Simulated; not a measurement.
# Cd: biaxial against axial strain, part 2 of 2

The task, for Cd: map the energy over biaxial and axial strain.

DFT LDA, scalar-relativistic, plane waves, PAW. Earlier steps stand in the parts before.

## (9) Point p = 0.050, q = -0.050

The input, input.yaml:

```yaml
crystal:
  lattice:
    - [0.0, 2.3290572375, 2.1072422625]
    - [2.3290572375, 0.0, 2.1072422625]
    - [2.3290572375, 2.3290572375, 0.0]
  atoms:
    - { symbol: Cd, position: [0.0, 0.0, 0.0] }
basis:
  ecutwfc: 420
kpoints:
  mp_grid: { grid: [18, 18, 18] }
hamiltonian:
  xc: lda
scf:
  occupations: { method: gaussian, width: 0.15 }
output:
  forces: true
  stress: true
  eigenvalues: true
```

The log of the run:

```text
Warning: RAYON_NUM_THREADS=1 ignored (pool sized by the plan → 1); use --threads N
Engine: dft, aarch64-unknown-linux-gnu
Pseudopotentials: kind: paw
Pseudopotential: Cd, paw, valence charge 20, recommended cutoff 420 eV (normal), Cd.paw
Functional definition: SPW92
  exchange = slater_x
  correlation = pw_c
Crystal: 1 atoms, lattice volume = 22.862 Å³
Basis set: ecut = 420 eV, 451 PW (Γ)
Bands: 14, of which v1, the nominal top of the filled ones, is band 10 counted from 1 (9 counted from 0)
Symmetry: 16 space group operations
Space group: I4/mmm (ITA 139), of the structure as read, at distance tolerance 2.8e-5 Å
k-points: 480 of 5832
Non-local potential: Cd, projectors of the file, l = 0: 3, l = 1: 2, l = 2: 2, l = 3: 1
PAW form: soft (Blöchl's): semilocal exchange-correlation on the pseudo side does not see the compensation charge
PAW frozen core: Cd, regenerated for the run's functional, and the local potential with it (the file was generated under x = pbe(κ = 0.804, μ = 0.2195149727645171), c = pbe(β = 0.06672455060314922))
PAW one-centre angular grid: Cd, 590 points (default); XC on 64 Gauss nodes
Initial density: superposition of atomic densities (neutral atoms: chi_scale 0, normalization atom), corrected by the library's trained network
Initial wavefunctions: pseudopotential atomic-orbital guess
Functional: x = slater, c = lda
SCF iter   1: F=—  HF=-8117.797005 eV  |F-HF|=—  |Δ(HF+E_count)|=         —  Δρ=9.50e-3  dr2=1.40e-2  ethr=1.77e-3  ⟨swp⟩=4.9  Hψ=33660  notcnv=0
preconditioner: auto → none  [metal: Δε(μ)=0.013 eV  Ē_g=15.883 eV  σ=0.150 eV  W_gap=0.05  n_scr=8 (ndim 8)  ℏωp=26.9 eV  f_vac=0.000  D(μ)=0.36/eV (n_scr^D=0)  sad-step TF]
SCF iter   2: F=—  HF=-8117.792674 eV  |F-HF|=—  |Δ(HF+E_count)|=   4.33e-3  Δρ=3.06e-3  dr2=1.17e-3  ethr=7.00e-5  ⟨swp⟩=2.4  Hψ=14846  notcnv=0
SCF iter   3: F=—  HF=-8117.792363 eV  |F-HF|=—  |Δ(HF+E_count)|=   3.10e-4  Δρ=8.33e-4  dr2=3.60e-5  ethr=5.85e-6  ⟨swp⟩=2.0  Hψ=8992  notcnv=0
SCF iter   4: F=—  HF=-8117.792396 eV  |F-HF|=—  |Δ(HF+E_count)|=   3.25e-5  Δρ=4.78e-5  dr2=1.89e-7  ethr=1.80e-7  ⟨swp⟩=3.0  Hψ=12875  notcnv=0
iter 5 did not close the SCF: its close was put off for the readings that it lacked (scf_convergence_deferred on its scf_iter line)
SCF iter   5: F=-8117.792396 eV  HF=-8117.792396 eV  |F-HF|=1.38e-9  |Δ(HF+E_count)|=   1.12e-7  Δρ=4.11e-6  dr2=2.03e-9  ethr=9.44e-10  ⟨swp⟩=2.1  Hψ=10713  notcnv=0
SCF iter   6: F=-8117.792396 eV  HF=-8117.792396 eV  |F-HF|=9.09e-13  |Δ(HF+E_count)|=  4.45e-10  Δρ=7.46e-8  dr2=6.39e-13  ethr=1.01e-11  ⟨swp⟩=1.1  Hψ=22469  notcnv=0
SCF 1 converged in 6 iterations: F = -8117.792396 eV  dr2 = 6.39e-13
SCF converged after 6 iterations
Free energy (F): -8117.792396 eV
Harris-Foulkes:  -8117.792396 eV  (|F-HF|=9.09e-13)
Internal energy: -8117.788331 eV  (E = F + TS)
E sigma→0 (E₀):  -8117.790363 eV
Entropy (-TS):   -0.004065 eV (-4.065 meV/atom)
Fermi energy:    13.170422 eV
--- Per-component energies (eV) ---
  E_band       = -417.806542
  E_kinetic    = 504.783735
  E_local      = -3020.070080  (includes V_loc(G=0)·N_el)
  E_nonlocal   = 39.608646
  E_hartree    = 1409.678718
  E_xc         = -175.483713
  E_vxc        = -221.336912  (∫ρ·V_xc dr)
  E_paw        = -3946.486125  (= ΣΔE_a)
  E_vpaw       = -540.149341  (= ΣTr[D̂ρ^β])
  E_aug_tail   = 0.000010  (compensation charges beyond the density's cutoff)
  E_ewald      = -2930.586091
  E_core_change = 0.766569  (= ΣΔE_core)
  E_smearing   = -0.004065  (= −TS)
  E_closure    = 0.000000  (closes the sum)
  Σ components = -8117.792396   (vs F -8117.792396, Δ=0.00e0)
--- Forces (eV/Å), atoms counted from 1 ---
  atom   1  Cd     0.00000000     0.00000000     0.00000000
  max |Σ_I F_I| component: 0.00e0 eV/Å
--- Stress (GPa, compression-positive) ---
       -6.750448       0.000000       0.000000
        0.000000      -6.750448       0.000000
        0.000000      -0.000000      -4.862891
  P = ⅓ Tr σ = -6.1213 GPa (-61.213 kbar)
--- Band table (eV; the first three rows and the last of 480) ---
  k-point 0: bands = ["-89.4205", "-50.5368", "-50.5332", "-50.5332", "4.1658", "4.1658", "4.4372", "4.5226", "4.6927", "4.7789", "26.4888", "27.3945", "27.4430", "27.4430"]
  k-point 1: bands = ["-89.4204", "-50.5373", "-50.5336", "-50.5334", "4.1679", "4.1782", "4.4384", "4.5235", "4.7645", "4.7794", "26.0853", "26.8053", "27.3060", "27.3474"]
  k-point 2: bands = ["-89.4203", "-50.5391", "-50.5345", "-50.5340", "4.1616", "4.2077", "4.4422", "4.5331", "4.7576", "5.0171", "24.3044", "26.6246", "26.9475", "27.2441"]
  k-point 479: bands = ["-89.4171", "-50.5660", "-50.5489", "-50.5489", "3.7014", "3.7311", "4.9968", "5.1094", "5.1094", "13.3929", "15.7097", "18.6709", "18.6709", "22.7955"]
```

It took 5.2 s on 1 thread of an Arm CPU, shared host; peak memory 0.39 GiB.

## (10) p = 0.050, q = 0.000

input.yaml, as its differences from that of step 9:

```diff
@@ -2,4 +2,4 @@
   lattice:
-    - [0.0, 2.3290572375, 2.1072422625]
-    - [2.3290572375, 0.0, 2.1072422625]
+    - [0.0, 2.3290572375, 2.21814975]
+    - [2.3290572375, 0.0, 2.21814975]
     - [2.3290572375, 2.3290572375, 0.0]
```

The log of the run:

```text
[... 29 lines left out ...]
SCF 1 converged in 6 iterations: F = -8117.747445 eV  dr2 = 1.14e-11
SCF converged after 6 iterations
Free energy (F): -8117.747445 eV
Harris-Foulkes:  -8117.747445 eV  (|F-HF|=9.09e-12)
Internal energy: -8117.742898 eV  (E = F + TS)
E sigma→0 (E₀):  -8117.745171 eV
Entropy (-TS):   -0.004546 eV (-4.546 meV/atom)
Fermi energy:    12.213953 eV
--- Per-component energies (eV) ---
  E_band       = -433.682492
  E_kinetic    = 504.440109
  E_local      = -3103.143315  (includes V_loc(G=0)·N_el)
  E_nonlocal   = 39.696895
  E_hartree    = 1443.344709
  E_xc         = -175.151924
  E_vxc        = -220.902069  (∫ρ·V_xc dr)
  E_paw        = -3946.654552  (= ΣΔE_a)
  E_vpaw       = -540.463299  (= ΣTr[D̂ρ^β])
  E_aug_tail   = 0.000011  (compensation charges beyond the density's cutoff)
  E_ewald      = -2881.041401
  E_core_change = 0.766569  (= ΣΔE_core)
  E_smearing   = -0.004546  (= −TS)
  E_closure    = 0.000000  (closes the sum)
  Σ components = -8117.747445   (vs F -8117.747445, Δ=0.00e0)
--- Forces (eV/Å), atoms counted from 1 ---
  atom   1  Cd    -0.00000000     0.00000000     0.00000000
  max |Σ_I F_I| component: 1.23e-31 eV/Å
--- Stress (GPa, compression-positive) ---
       -7.733633       0.000000       0.000000
        0.000000      -7.733633       0.000000
        0.000000       0.000000      -6.926847
  P = ⅓ Tr σ = -7.4647 GPa (-74.647 kbar)
--- Band table (eV; the first three rows and the last of 480) ---
  k-point 0: bands = ["-90.2252", "-51.3438", "-51.3419", "-51.3419", "3.4343", "3.4343", "3.5615", "3.7861", "3.9026", "4.1572", "25.3743", "25.9531", "26.0277", "26.0277"]
  k-point 1: bands = ["-90.2251", "-51.3442", "-51.3422", "-51.3420", "3.4351", "3.4455", "3.5652", "3.7852", "3.8986", "4.2314", "24.8240", "25.5484", "25.8967", "25.9009"]
  k-point 2: bands = ["-90.2250", "-51.3457", "-51.3429", "-51.3424", "3.4257", "3.4735", "3.5782", "3.7874", "3.8898", "4.4620", "23.0049", "25.4742", "25.5784", "25.7323"]
  k-point 479: bands = ["-90.2229", "-51.3663", "-51.3526", "-51.3526", "2.9781", "3.0294", "4.1394", "4.2431", "4.2431", "12.1127", "13.8794", "18.1300", "18.1300", "22.0905"]
```

Wall time 6.9 s (1 thread of an Arm CPU, shared host); peak memory 0.4 GiB.

## (11) Point p = 0.050, q = 0.050

input.yaml, as its differences from that of step 10:

```diff
@@ -2,4 +2,4 @@
   lattice:
-    - [0.0, 2.3290572375, 2.21814975]
-    - [2.3290572375, 0.0, 2.21814975]
+    - [0.0, 2.3290572375, 2.3290572375]
+    - [2.3290572375, 0.0, 2.3290572375]
     - [2.3290572375, 2.3290572375, 0.0]
```

The log of the run:

```text
Warning: RAYON_NUM_THREADS=1 ignored (pool sized by the plan → 1); use --threads N
[... 6 set-up lines as earlier in the session ...]
Crystal: 1 atoms, lattice volume = 25.268 Å³
Basis set: ecut = 420 eV, 531 PW (Γ)
Bands: 14, of which v1, the nominal top of the filled ones, is band 10 counted from 1 (9 counted from 0)
[... 1 set-up line as earlier in the session ...]
Space group: Fm-3m (ITA 225), of the structure as read, at distance tolerance 2.9e-5 Å
k-points: 195 of 5832
[... 7 set-up lines as earlier in the session ...]
SCF iter   1: F=—  HF=-8117.695224 eV  |F-HF|=—  |Δ(HF+E_count)|=         —  Δρ=8.88e-3  dr2=1.41e-2  ethr=1.77e-3  ⟨swp⟩=5.0  Hψ=13757  notcnv=0
preconditioner: auto → none  [metal: Δε(μ)=0.092 eV  Ē_g=15.156 eV  σ=0.150 eV  W_gap=0.31  n_scr=8 (ndim 8)  ℏωp=25.6 eV  f_vac=0.000  D(μ)=0.39/eV (n_scr^D=0)  sad-step TF]
SCF iter   2: F=—  HF=-8117.690891 eV  |F-HF|=—  |Δ(HF+E_count)|=   4.33e-3  Δρ=2.81e-3  dr2=1.17e-3  ethr=7.04e-5  ⟨swp⟩=2.5  Hψ=6000  notcnv=0
SCF iter   3: F=—  HF=-8117.690559 eV  |F-HF|=—  |Δ(HF+E_count)|=   3.32e-4  Δρ=7.81e-4  dr2=3.58e-5  ethr=5.87e-6  ⟨swp⟩=2.0  Hψ=3662  notcnv=0
SCF iter   4: F=—  HF=-8117.690598 eV  |F-HF|=—  |Δ(HF+E_count)|=   3.87e-5  Δρ=5.14e-5  dr2=2.45e-7  ethr=1.79e-7  ⟨swp⟩=2.9  Hψ=5211  notcnv=0
iter 5 did not close the SCF: its close was put off for the readings that it lacked (scf_convergence_deferred on its scf_iter line)
SCF iter   5: F=-8117.690598 eV  HF=-8117.690598 eV  |F-HF|=4.26e-10  |Δ(HF+E_count)|=   1.44e-7  Δρ=2.99e-6  dr2=8.08e-10  ethr=1.23e-9  ⟨swp⟩=1.0  Hψ=2730  notcnv=0
SCF iter   6: F=-8117.690598 eV  HF=-8117.690598 eV  |F-HF|=8.19e-12  |Δ(HF+E_count)|=  1.36e-10  Δρ=1.96e-7  dr2=9.72e-12  ethr=4.04e-12  ⟨swp⟩=1.5  Hψ=8182  notcnv=0
the search or the solves at the SCF's close seem to have found levels that the self-consistency loop had missed (the run counts 1). By its estimate they hold under 1e-12 electrons; where the run keeps them, the occupations were computed again with them
SCF 1 converged in 6 iterations: F = -8117.690598 eV  dr2 = 9.72e-12
SCF converged after 6 iterations
Free energy (F): -8117.690598 eV
Harris-Foulkes:  -8117.690598 eV  (|F-HF|=8.19e-12)
Internal energy: -8117.686189 eV  (E = F + TS)
E sigma→0 (E₀):  -8117.688393 eV
Entropy (-TS):   -0.004409 eV (-4.409 meV/atom)
Fermi energy:    11.410503 eV
--- Per-component energies (eV) ---
  E_band       = -448.076169
  E_kinetic    = 504.199934
  E_local      = -3181.446507  (includes V_loc(G=0)·N_el)
  E_nonlocal   = 39.769792
  E_hartree    = 1475.343576
  E_xc         = -174.870372
  E_vxc        = -220.533078  (∫ρ·V_xc dr)
  E_paw        = -3946.809178  (= ΣΔE_a)
  E_vpaw       = -540.753241  (= ΣTr[D̂ρ^β])
  E_aug_tail   = 0.000012  (compensation charges beyond the density's cutoff)
  E_ewald      = -2834.640015
  E_core_change = 0.766569  (= ΣΔE_core)
  E_smearing   = -0.004409  (= −TS)
  E_closure    = -0.000000  (closes the sum)
  Σ components = -8117.690598   (vs F -8117.690598, Δ=0.00e0)
--- Forces (eV/Å), atoms counted from 1 ---
  atom   1  Cd    -0.00000000     0.00000000     0.00000000
  max |Σ_I F_I| component: 1.31e-31 eV/Å
--- Stress (GPa, compression-positive) ---
       -8.165244      -0.000000       0.000000
       -0.000000      -8.165244       0.000000
       -0.000000      -0.000000      -8.165244
  P = ⅓ Tr σ = -8.1652 GPa (-81.652 kbar)
--- Band table (eV; the first three rows and the last of 195) ---
  k-point 0: bands = ["-90.9542", "-52.0743", "-52.0743", "-52.0743", "2.7732", "2.7732", "2.7732", "3.1069", "3.1069", "3.6756", "24.4128", "24.7304", "24.7304", "24.7304"]
  k-point 1: bands = ["-90.9541", "-52.0748", "-52.0744", "-52.0744", "2.7684", "2.7831", "2.7831", "3.1047", "3.1047", "3.7468", "23.6682", "24.4926", "24.6215", "24.6215"]
  k-point 2: bands = ["-90.9540", "-52.0763", "-52.0746", "-52.0746", "2.7493", "2.8087", "2.8087", "3.1015", "3.1015", "3.9663", "21.8529", "24.3477", "24.3477", "24.5094"]
  k-point 194: bands = ["-90.9527", "-52.0873", "-52.0855", "-52.0815", "2.6250", "2.7058", "2.8984", "3.1717", "3.4580", "12.7393", "13.0091", "13.9760", "15.1432", "26.9185"]
```

It took 3.2 s on 1 thread of an Arm CPU, shared host; peak memory 0.32 GiB.

## (12) Point p = -0.050, q = -0.025

input.yaml, as its differences from that of step 11:

```diff
@@ -2,5 +2,5 @@
   lattice:
-    - [0.0, 2.3290572375, 2.3290572375]
-    - [2.3290572375, 0.0, 2.3290572375]
-    - [2.3290572375, 2.3290572375, 0.0]
+    - [0.0, 2.1072422625, 2.1626960062]
+    - [2.1072422625, 0.0, 2.1626960062]
+    - [2.1072422625, 2.1072422625, 0.0]
   atoms:
```

The log of the run:

```text
[... 28 lines left out ...]
SCF 1 converged in 6 iterations: F = -8117.861829 eV  dr2 = 1.14e-11
SCF converged after 6 iterations
Free energy (F): -8117.861829 eV
Harris-Foulkes:  -8117.861829 eV  (|F-HF|=5.46e-12)
Internal energy: -8117.857937 eV  (E = F + TS)
E sigma→0 (E₀):  -8117.859883 eV
Entropy (-TS):   -0.003892 eV (-3.892 meV/atom)
Fermi energy:    16.563659 eV
--- Per-component energies (eV) ---
  E_band       = -357.887007
  E_kinetic    = 506.356905
  E_local      = -2729.761941  (includes V_loc(G=0)·N_el)
  E_nonlocal   = 39.289640
  E_hartree    = 1294.116535
  E_xc         = -176.791639
  E_vxc        = -223.052130  (∫ρ·V_xc dr)
  E_paw        = -3945.858506  (= ΣΔE_a)
  E_vpaw       = -538.952804  (= ΣTr[D̂ρ^β])
  E_aug_tail   = 0.000011  (compensation charges beyond the density's cutoff)
  E_ewald      = -3105.975511
  E_core_change = 0.766569  (= ΣΔE_core)
  E_smearing   = -0.003892  (= −TS)
  E_closure    = -0.000000  (closes the sum)
  Σ components = -8117.861829   (vs F -8117.861829, Δ=0.00e0)
--- Forces (eV/Å), atoms counted from 1 ---
  atom   1  Cd    -0.00000000     0.00000000     0.00000000
  max |Σ_I F_I| component: 2.47e-32 eV/Å
--- Stress (GPa, compression-positive) ---
        3.480341       0.000000       0.000000
        0.000000       3.480341       0.000000
        0.000000       0.000000       1.869564
  P = ⅓ Tr σ = 2.9434 GPa (29.434 kbar)
--- Band table (eV; the first three rows and the last of 480) ---
  k-point 0: bands = ["-86.3810", "-47.4789", "-47.4789", "-47.4784", "6.7651", "7.0742", "7.1860", "7.1860", "7.7008", "7.8059", "30.1083", "32.2280", "32.3009", "32.3009"]
  k-point 1: bands = ["-86.3809", "-47.4807", "-47.4792", "-47.4788", "6.8474", "7.0852", "7.1872", "7.2028", "7.6975", "7.7997", "29.9764", "31.4151", "32.1867", "32.2433"]
  k-point 2: bands = ["-86.3804", "-47.4861", "-47.4799", "-47.4799", "6.9621", "7.1687", "7.2471", "7.2676", "7.6946", "7.7868", "28.7611", "30.7186", "31.9993", "32.0815"]
  k-point 479: bands = ["-86.3744", "-47.5362", "-47.5013", "-47.5013", "6.2782", "6.3514", "8.2211", "8.3636", "8.3636", "15.1724", "18.0419", "23.9172", "23.9172", "28.9873"]
```

Wall time 4.9 s (1 thread of an Arm CPU, shared host); peak memory 0.37 GiB.

## (13) At p = -0.050, q = 0.025

input.yaml, as its differences from that of step 12:

```diff
@@ -2,4 +2,4 @@
   lattice:
-    - [0.0, 2.1072422625, 2.1626960062]
-    - [2.1072422625, 0.0, 2.1626960062]
+    - [0.0, 2.1072422625, 2.2736034937]
+    - [2.1072422625, 0.0, 2.2736034937]
     - [2.1072422625, 2.1072422625, 0.0]
```

The log of the run:

```text
Warning: RAYON_NUM_THREADS=1 ignored (pool sized by the plan → 1); use --threads N
[... 6 set-up lines as earlier in the session ...]
Crystal: 1 atoms, lattice volume = 20.192 Å³
Basis set: ecut = 420 eV, 371 PW (Γ)
Bands: 14, of which v1, the nominal top of the filled ones, is band 10 counted from 1 (9 counted from 0)
[... 2 set-up lines as earlier in the session ...]
k-points: 480 of 5832
[... 7 set-up lines as earlier in the session ...]
SCF iter   1: F=—  HF=-8117.861661 eV  |F-HF|=—  |Δ(HF+E_count)|=         —  Δρ=1.02e-2  dr2=1.41e-2  ethr=1.77e-3  ⟨swp⟩=4.9  Hψ=33053  notcnv=0
preconditioner: auto → none  [metal: Δε(μ)=0.022 eV  Ē_g=16.812 eV  σ=0.150 eV  W_gap=0.08  n_scr=8 (ndim 8)  ℏωp=28.6 eV  f_vac=0.000  D(μ)=0.40/eV (n_scr^D=0)  sad-step TF]
SCF iter   2: F=—  HF=-8117.857210 eV  |F-HF|=—  |Δ(HF+E_count)|=   4.45e-3  Δρ=3.28e-3  dr2=1.21e-3  ethr=7.07e-5  ⟨swp⟩=2.3  Hψ=14583  notcnv=0
SCF iter   3: F=—  HF=-8117.856873 eV  |F-HF|=—  |Δ(HF+E_count)|=   3.37e-4  Δρ=8.66e-4  dr2=3.31e-5  ethr=6.03e-6  ⟨swp⟩=2.0  Hψ=8994  notcnv=0
SCF iter   4: F=—  HF=-8117.856876 eV  |F-HF|=—  |Δ(HF+E_count)|=   2.90e-6  Δρ=5.69e-5  dr2=1.94e-7  ethr=1.65e-7  ⟨swp⟩=2.9  Hψ=12757  notcnv=0
iter 5 did not close the SCF: its close was put off for the readings that it lacked (scf_convergence_deferred on its scf_iter line)
SCF iter   5: F=-8117.856876 eV  HF=-8117.856876 eV  |F-HF|=2.37e-9  |Δ(HF+E_count)|=   1.47e-7  Δρ=5.48e-6  dr2=3.36e-9  ethr=9.72e-10  ⟨swp⟩=1.9  Hψ=9710  notcnv=0
SCF iter   6: F=-8117.856876 eV  HF=-8117.856876 eV  |F-HF|=9.09e-13  |Δ(HF+E_count)|=  7.69e-10  Δρ=1.26e-7  dr2=2.29e-12  ethr=1.68e-11  ⟨swp⟩=1.3  Hψ=21427  notcnv=0
SCF 1 converged in 6 iterations: F = -8117.856876 eV  dr2 = 2.29e-12
SCF converged after 6 iterations
Free energy (F): -8117.856876 eV
Harris-Foulkes:  -8117.856876 eV  (|F-HF|=9.09e-13)
Internal energy: -8117.852429 eV  (E = F + TS)
E sigma→0 (E₀):  -8117.854652 eV
Entropy (-TS):   -0.004447 eV (-4.447 meV/atom)
Fermi energy:    15.548033 eV
--- Per-component energies (eV) ---
  E_band       = -376.115679
  E_kinetic    = 505.828716
  E_local      = -2814.794765  (includes V_loc(G=0)·N_el)
  E_nonlocal   = 39.384102
  E_hartree    = 1327.647961
  E_xc         = -176.385174
  E_vxc        = -222.518959  (∫ρ·V_xc dr)
  E_paw        = -3946.044311  (= ΣΔE_a)
  E_vpaw       = -539.310815  (= ΣTr[D̂ρ^β])
  E_aug_tail   = 0.000011  (compensation charges beyond the density's cutoff)
  E_ewald      = -3054.255537
  E_core_change = 0.766569  (= ΣΔE_core)
  E_smearing   = -0.004447  (= −TS)
  E_closure    = -0.000000  (closes the sum)
  Σ components = -8117.856876   (vs F -8117.856876, Δ=0.00e0)
--- Forces (eV/Å), atoms counted from 1 ---
  atom   1  Cd    -0.00000000     0.00000000    -0.00000000
  max |Σ_I F_I| component: 7.40e-32 eV/Å
--- Stress (GPa, compression-positive) ---
        0.712561       0.000000       0.000000
        0.000000       0.712561       0.000000
        0.000000       0.000000      -3.095247
  P = ⅓ Tr σ = -0.5567 GPa (-5.567 kbar)
--- Band table (eV; the first three rows and the last of 480) ---
  k-point 0: bands = ["-87.3063", "-48.4102", "-48.4102", "-48.4077", "6.0657", "6.1266", "6.3771", "6.3771", "6.6639", "6.9470", "29.0550", "30.7981", "30.8711", "30.8711"]
  k-point 1: bands = ["-87.3061", "-48.4116", "-48.4103", "-48.4082", "6.0738", "6.2104", "6.3763", "6.3916", "6.6642", "6.9391", "28.8730", "30.0239", "30.7309", "30.8140"]
  k-point 2: bands = ["-87.3058", "-48.4159", "-48.4107", "-48.4093", "6.0774", "6.3159", "6.4307", "6.5307", "6.6760", "6.9198", "27.4538", "29.5043", "30.4915", "30.6620"]
  k-point 479: bands = ["-87.3020", "-48.4508", "-48.4250", "-48.4250", "5.4498", "5.5656", "7.2458", "7.3510", "7.3510", "13.8667", "16.0719", "23.2735", "23.2735", "28.0715"]
```

Run time: 5 s. Hardware: 1 thread of an Arm CPU, shared host; peak memory 0.38 GiB.

## (14) All points together

Energy above the undisturbed cell in meV/atom; points alike by symmetry are filled in, and a dash was not computed:

```
 p \ q  -0.050  -0.025  0.000  0.025  0.050
-0.050   -12.6   -23.4  -24.8  -18.5   -6.1
-0.025       –       –      –      –      –
 0.000   -21.8       –    0.0      –   41.7
 0.025       –       –      –      –      –
 0.050    46.0       –   90.9      –  147.8
```

Pressure in GPa:

| p \ q | -0.050 | -0.025 | 0.000 | 0.025 | 0.050 |
| --- | --- | --- | --- | --- | --- |
| -0.050 | 5.3 | 2.9 | 1.0 | -0.6 | -1.9 |
| -0.025 | – | – | – | – | – |
| 0.000 | -2.3 | – | -4.8 | – | -6.4 |
| 0.025 | – | – | – | – | – |
| 0.050 | -6.1 | – | -7.5 | – | -8.2 |

## (15) What came out

This closing draws on all 2 parts.

| quantity | value |
| --- | --- |
| highest point | 147.8 meV/atom at (p, q) = (0.050, 0.050) |
| lowest point away from the origin | -24.8 meV/atom at (-0.050, 0.000) |

What this shows: Of the points run, the lowest is (-0.050, 0.000), 24.8 meV/atom below the undisturbed cell, which was taken as given and not relaxed at this level. At |p| = |q| = 0.050, points where p and q have the same sign cost 67.6 meV/atom on average, those of opposite sign 19.9: stretching in the plane is cheaper with a contraction along z.
